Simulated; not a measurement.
# AsF+ (doublet): one geometry, many settings, part 2 of 2

Gaussian basis; the settings change from run to run. Earlier steps stand in the parts before.

## (6) CCSD(T) on UHF/cc-pVDZ

in.yaml

```yaml
crystal:
  periodic: [false, false, false]
  atoms:
    - {symbol: F, position_ang: [0.000000, 0.000000, 0.000000]}
    - {symbol: As, position_ang: [0.000000, 0.000000, 1.659200]}
basis:
  gaussian: {orbitals: cc-pVDZ, fitting: {mean_field: def2-universal-jkfit}}
total_charge: 1
magnetization: {spin_polarized: true, initial_magnetization: 1}
correlation: {method: ccsd_t, electrons: all}
```

Command:

```console
$ dft run in.yaml --threads 1 --pin off --events-out ev --progress --plain --max-ram 2393MiB
```

Output:

```text
Functional definition: HF
  name "HF"
  cite "Fock, Z. Phys. 61, 126 (1930) doi:10.1007/BF01340294"
  parent pbe
  exchange = exact_x
  correlation = 0
343 factors; integrals over basis functions are off by at most 1.9e-1 eV
mean field evaluation 1: about -63484.3432 eV, gradient 4.4e1 eV
mean field evaluation 2: about -63485.4671 eV, gradient 4.3e1 eV
mean field evaluation 4: about -63491.4624 eV, gradient 6.4e-1 eV
mean field evaluation 8: about -63484.3430 eV, gradient 4.4e1 eV
mean field evaluation 16: about -63491.4703 eV, gradient 2.4e-6 eV
mean field evaluation 32: about -63491.4664 eV, gradient 7.1e-1 eV
mean field evaluation 64: about -63484.5761 eV, gradient 3.0e-4 eV
mean field evaluation 96: about -63486.3680 eV, gradient 2.2e-1 eV
mean field evaluation 128: about -63485.1162 eV, gradient 7.3e0 eV
mean field evaluation 160: about -63488.3135 eV, gradient 7.0e0 eV
mean field evaluation 192: about -63480.3460 eV, gradient 8.0e0 eV
mean field evaluation 224: about -63482.3304 eV, gradient 2.1e-2 eV
mean field -63491.47032795 eV, -2333.2684984880 hartree, gradient 1.1e-6 eV, S^2 0.761886; 2 other end points of the search recorded, 0 dependent functions left out
reference -63491.47032795 eV, -2333.2684984880 hartree; 21, 20 occupied and 20, 21 virtual orbitals, 343 factors
second order -7.73005773 eV of doubles, -0.00000000 eV of singles
cycle   1  -7.65298989 eV  change    7.7e-2 eV  update   1.1e-1
cycle   2  -7.93798035 eV  change   -2.8e-1 eV  update   4.0e-2
cycle   3  -8.04911853 eV  change   -1.1e-1 eV  update   2.5e-2
cycle   4  -8.04440693 eV  change    4.7e-3 eV  update   7.1e-3
cycle   5  -8.04170354 eV  change    2.7e-3 eV  update   3.3e-3
cycle   6  -8.04277858 eV  change   -1.1e-3 eV  update   1.1e-3
cycle   7  -8.04259453 eV  change    1.8e-4 eV  update   3.7e-4
cycle   8  -8.04250690 eV  change    8.8e-5 eV  update   9.8e-5
cycle   9  -8.04253793 eV  change   -3.1e-5 eV  update   4.4e-5
perturbative correction -0.22674267 eV, -0.0083326393 hartree
Total energy: -63499.73960855 eV, -2333.5723889447 hartree
```

Wall time 20 s (1 thread of Intel Xeon at 2.50GHz, shared host).

From the report: ⟨S²⟩ of the determinant 0.762 (pure doublet: 0.75); correlation -8.2693 eV; T1 0.014; largest double amplitude 0.06.

## (7) CASCI(9,7)/cc-pVDZ

in.yaml

```yaml
crystal:
  periodic: [false, false, false]
  atoms:
    - {symbol: F, position_ang: [0.000000, 0.000000, 0.000000]}
    - {symbol: As, position_ang: [0.000000, 0.000000, 1.659200]}
basis:
  gaussian: {orbitals: cc-pVDZ}
total_charge: 1
magnetization: {spin_polarized: false, initial_magnetization: 1}
correlation: {active_space: {window: {electrons: 9, orbitals: 7}, fixed_orbitals: true}}
output: {forces: true}
```

The command is unchanged.

Output:

```text
Functional definition: HF
  name "HF"
  cite "Fock, Z. Phys. 61, 126 (1930) doi:10.1007/BF01340294"
  parent pbe
  exchange = exact_x
  correlation = 0
458 factors; integrals over basis functions are off by at most 8.4e-4 eV
mean field evaluation 1: about -63484.2323 eV, gradient 6.2e1 eV
mean field evaluation 2: about -63484.3255 eV, gradient 6.2e1 eV
mean field evaluation 4: about -63491.1938 eV, gradient 5.7e0 eV
mean field evaluation 8: about -63491.3559 eV, gradient 3.5e-1 eV
mean field evaluation 16: about -63491.3568 eV, gradient 2.5e-6 eV
mean field evaluation 32: about -63484.0419 eV, gradient 1.5e1 eV
mean field -63491.35675511 eV, -2333.2643247628 hartree, gradient 2.5e-6 eV, S^2 0.750000; 2 other end points of the search recorded, 0 dependent functions left out
reference -63491.35675511 eV, -2333.2643247628 hartree; 21, 20 occupied and 20, 21 virtual orbitals, 458 factors
state -63492.04127284 eV, -2333.2894803258 hartree
the calculation of the forces begins
Total energy: -63492.04127284 eV, -2333.2894803258 hartree
Atom 0 at     0.000000     0.000000     0.000000 Å, force    -0.000000    -0.000000    -1.414153 eV/Å
Atom 1 at     0.000000     0.000000     1.659200 Å, force     0.000000     0.000000     1.414153 eV/Å
Dipole moment:     0.000000     0.000000     0.563290 e Å
```

Run time: 4.8 s. Hardware: 1 thread of Intel Xeon at 2.50GHz, shared host.

From the report: 186 determinants; active occupations 2.00, 1.99, 1.99, 1.97, 1.00, 0.03, 0.02.

## (8) BCCD on ROHF/cc-pVDZ

in.yaml: that of step 7 with these lines changed.

```diff
@@ -9,3 +9,2 @@
 magnetization: {spin_polarized: false, initial_magnetization: 1}
-correlation: {active_space: {window: {electrons: 9, orbitals: 7}, fixed_orbitals: true}}
-output: {forces: true}
+correlation: {method: bccd, electrons: outside_noble_gas, diis_vectors: 1}
```

The command is unchanged.

Output:

```text
Functional definition: HF
  name "HF"
  cite "Fock, Z. Phys. 61, 126 (1930) doi:10.1007/BF01340294"
  parent pbe
  exchange = exact_x
  correlation = 0
458 factors; integrals over basis functions are off by at most 8.4e-4 eV
mean field evaluation 1: about -63484.2323 eV, gradient 6.2e1 eV
mean field evaluation 2: about -63484.3255 eV, gradient 6.2e1 eV
mean field evaluation 4: about -63491.1938 eV, gradient 5.7e0 eV
mean field evaluation 8: about -63491.3559 eV, gradient 3.5e-1 eV
mean field evaluation 16: about -63491.3568 eV, gradient 2.5e-6 eV
mean field evaluation 32: about -63491.3568 eV, gradient 1.9e-5 eV
mean field evaluation 64: about -63491.3568 eV, gradient 1.5e-3 eV
mean field evaluation 96: about -63491.1949 eV, gradient 5.7e0 eV
mean field evaluation 128: about -63483.4776 eV, gradient 8.4e0 eV
mean field -63491.35675511 eV, -2333.2643247628 hartree, gradient 2.5e-6 eV, S^2 0.750000; 2 other end points of the search recorded, 0 dependent functions left out
mean field evaluation 160: about -63491.4641 eV, gradient 8.0e-1 eV
mean field evaluation 192: about -63484.5789 eV, gradient 3.7e-1 eV
15 core orbitals not correlated: weight in the atoms' cores, before any rotation towards them, 0.998 or more for the frozen orbitals, at most 0.003 for the correlated occupied ones
reference -63491.35675511 eV, -2333.2643247628 hartree; 6, 5 occupied and 20, 21 virtual orbitals, 458 factors
second order -7.08917767 eV of doubles, -0.06808641 eV of singles
cycle   1  -7.10141442 eV  change    5.7e-2 eV  update   1.1e-1
cycle   2  -7.37771007 eV  change   -2.8e-1 eV  update   4.7e-2
cycle   3  -7.42081445 eV  change   -4.3e-2 eV  update   2.5e-2
cycle   4  -7.44445346 eV  change   -2.4e-2 eV  update   1.2e-2
cycle   5  -7.44798623 eV  change   -3.5e-3 eV  update   5.4e-3
cycle   6  -7.44462080 eV  change    3.4e-3 eV  update   1.7e-3
cycle   7  -7.44328878 eV  change    1.3e-3 eV  update   1.1e-3
cycle   8  -7.44273969 eV  change    5.5e-4 eV  update   6.1e-4
cycle   9  -7.44165693 eV  change    1.1e-3 eV  update   3.9e-4
cycle  10  -7.44214373 eV  change   -4.9e-4 eV  update   2.1e-4
cycle  11  -7.44198454 eV  change    1.6e-4 eV  update   1.5e-4
cycle  12  -7.44195051 eV  change    3.4e-5 eV  update   8.7e-5
cycle  13  -7.44181519 eV  change    1.4e-4 eV  update   5.0e-5
cycle  14  -7.44188743 eV  change   -7.2e-5 eV  update   2.7e-5
cycle  15  -7.44187472 eV  change    1.3e-5 eV  update   1.4e-5
cycle  16  -7.44187418 eV  change    5.4e-7 eV  update   7.8e-6
Total energy: -63498.79862929 eV, -2333.5378085947 hartree
```

Run time: 10 s. Hardware: 1 thread of Intel Xeon at 2.50GHz, shared host.

From the report: correlation -7.4419 eV; largest double amplitude 0.07.

## (9) MP2 on UHF/cc-pVDZ

in.yaml

```yaml
crystal:
  periodic: [false, false, false]
  atoms:
    - {symbol: F, position_ang: [0.000000, 0.000000, 0.000000]}
    - {symbol: As, position_ang: [0.000000, 0.000000, 1.659200]}
basis:
  gaussian: {orbitals: cc-pVDZ}
total_charge: 1
magnetization: {spin_polarized: true, initial_magnetization: 1}
hamiltonian: {pseudopotentials: {relativity: scalar}}
correlation: {method: mp2, electrons: valence}
scf: {lower_state_search: light}
```

Same command.

Output:

```text
Functional definition: HF
  name "HF"
  cite "Fock, Z. Phys. 61, 126 (1930) doi:10.1007/BF01340294"
  parent pbe
  exchange = exact_x
  correlation = 0
458 factors; integrals over basis functions are off by at most 8.4e-4 eV
mean field evaluation 1: about -64014.4755 eV, gradient 4.4e1 eV
mean field evaluation 2: about -64014.5690 eV, gradient 4.4e1 eV
mean field evaluation 4: about -64021.5642 eV, gradient 2.3e0 eV
mean field evaluation 8: about -64021.6610 eV, gradient 2.9e-1 eV
mean field evaluation 16: about -64021.6626 eV, gradient 1.4e-6 eV
mean field evaluation 32: about -64015.8051 eV, gradient 1.5e1 eV
mean field evaluation 64: about -64021.6613 eV, gradient 2.7e-1 eV
mean field -64021.66258123 eV, -2352.7527044185 hartree, gradient 4.7e-6 eV, S^2 0.761404; 2 other end points of the search recorded, 0 dependent functions left out
10 core orbitals not correlated: weight in the atoms' cores, before any rotation towards them, 1.000 or more for the frozen orbitals, at most 0.000 for the correlated occupied ones
reference -64021.66258123 eV, -2352.7527044185 hartree; 11, 10 occupied and 20, 21 virtual orbitals, 458 factors
second order -7.42861993 eV of doubles, -0.00000000 eV of singles
Total energy: -64029.09120116 eV, -2353.0257011657 hartree
Relativity: scalar
```

It took 5.5 s on 1 thread of Intel Xeon at 2.50GHz, shared host.

From the report: ⟨S²⟩ of the determinant 0.761 (pure doublet: 0.75).

## (10) NEVPT4(SD)(7,5)/STO-3G

in.yaml

```yaml
crystal:
  periodic: [false, false, false]
  atoms:
    - {symbol: F, position_ang: [0.000000, 0.000000, 0.000000]}
    - {symbol: As, position_ang: [0.000000, 0.000000, 1.659200]}
basis:
  gaussian: {orbitals: STO-3G}
total_charge: 1
magnetization: {spin_polarized: false, initial_magnetization: 1}
correlation: {method: fic_nevpt4_sd, electrons: all, active_space: {window: {electrons: 7, orbitals: 5}, states: [{multiplicity: 2, weights: [1, 1, 0.5]}]}}
```

Launched as before.

Output:

```text
Functional definition: HF
  name "HF"
  cite "Fock, Z. Phys. 61, 126 (1930) doi:10.1007/BF01340294"
  parent pbe
  exchange = exact_x
  correlation = 0
288 factors; integrals over basis functions are off by at most 6.0e-8 eV
mean field evaluation 1: about -62773.7349 eV, gradient 2.6e1 eV
mean field evaluation 2: about -62773.7786 eV, gradient 2.6e1 eV
mean field evaluation 4: about -62777.8969 eV, gradient 2.4e0 eV
mean field evaluation 8: about -62778.0466 eV, gradient 1.4e-1 eV
mean field evaluation 16: about -62778.0468 eV, gradient 1.5e-2 eV
mean field evaluation 32: about -62778.0030 eV, gradient 1.7e-2 eV
mean field -62778.04675622 eV, -2307.0506658025 hartree, gradient 1.6e-6 eV, S^2 0.750000; 2 other end points of the search recorded, 0 dependent functions left out
reference -62778.04675622 eV, -2307.0506658025 hartree; 21, 20 occupied and 2, 3 virtual orbitals, 288 factors
state -62778.79335448 eV, -2307.0781027826 hartree
state -62778.79334578 eV, -2307.0781024630 hartree
state -62774.26680685 eV, -2306.9117552256 hartree
state -62778.79335448 eV, -2307.0781027826 hartree; corrected -62780.23996909 eV, -2307.1312648890 hartree
state -62778.79334578 eV, -2307.0781024630 hartree; corrected -62780.23996039 eV, -2307.1312645695 hartree
state -62774.26680685 eV, -2306.9117552256 hartree; corrected -62775.17037214 eV, -2306.9449606375 hartree
Total energy: -62779.22604622 eV, -2307.0940039109 hartree
```

Wall time 5.5 s (1 thread of Intel Xeon at 2.50GHz, shared host).

From the report: 28 determinants; active occupations (of the averaged states) 1.98, 1.89, 1.79, 0.71, 0.63.

## (11) The runs in one table

Where basis and cores are those of an earlier UCCSDT(Q)/cc-pVDZ run (-63499.0852 eV), and the state is the same kind, the miss against it is given. † marks a result that the program doubts.

| level | correlated | functions | energy (eV) | from UCCSDT(Q) (meV) | time |
| --- | --- | --- | --- | --- | --- |
| CCSD(T) on ROHF/def2-mTZVP | outside noble gas | 55 | -63501.2805 |  | 4.6 s |
| CCSD/cc-pVDZ (on PBE0 orbitals) | valence | 41 | -63499.1464 |  | 16 s |
| NEVPT2(1,9)/cc-pVDZ † | outside noble gas | 41 | -63498.3457 | 739.4 | 13 s |
| CCSD/cc-pVDZ (on B3LYP orbitals) | outside noble gas | 41 | -63498.6381 | 447.0 | 15 s |
| CCSD(T) on UHF/cc-pVDZ | all | 41 | -63499.7396 |  | 20 s |
| CASCI(9,7)/cc-pVDZ |  | 41 | -63492.0413 | 7043.9 | 4.8 s |
| BCCD on ROHF/cc-pVDZ | outside noble gas | 41 | -63498.7986 | 286.5 | 10 s |
| MP2 on UHF/cc-pVDZ (relativity set) | valence | 41 | -64029.0912 |  | 5.5 s |
| NEVPT4(SD)(7,5)/STO-3G (mean of several states) | all | 23 | -62779.2260 |  | 5.5 s |

## (12) What came out

This closing draws on all 2 parts.

| quantity | value |
| --- | --- |
| runs | 9 |
| quickest | CCSD(T) on ROHF/def2-mTZVP, 4.6 s |
| slowest | CCSD(T) on UHF/cc-pVDZ, 20 s |

In words: Total energies in different bases, with other cores or another treatment of relativity can't be set against each other. CCSD(T) on UHF/cc-pVDZ took 4 times as long as CCSD(T) on ROHF/def2-mTZVP; the jobs differ in more than the method. Among the correlated runs with a miss given, it spans +287 to +739 meV. Hartree-Fock, CASSCF and CASCI lack dynamic correlation by design. Cores frozen from Kohn-Sham orbitals shift the total energy.
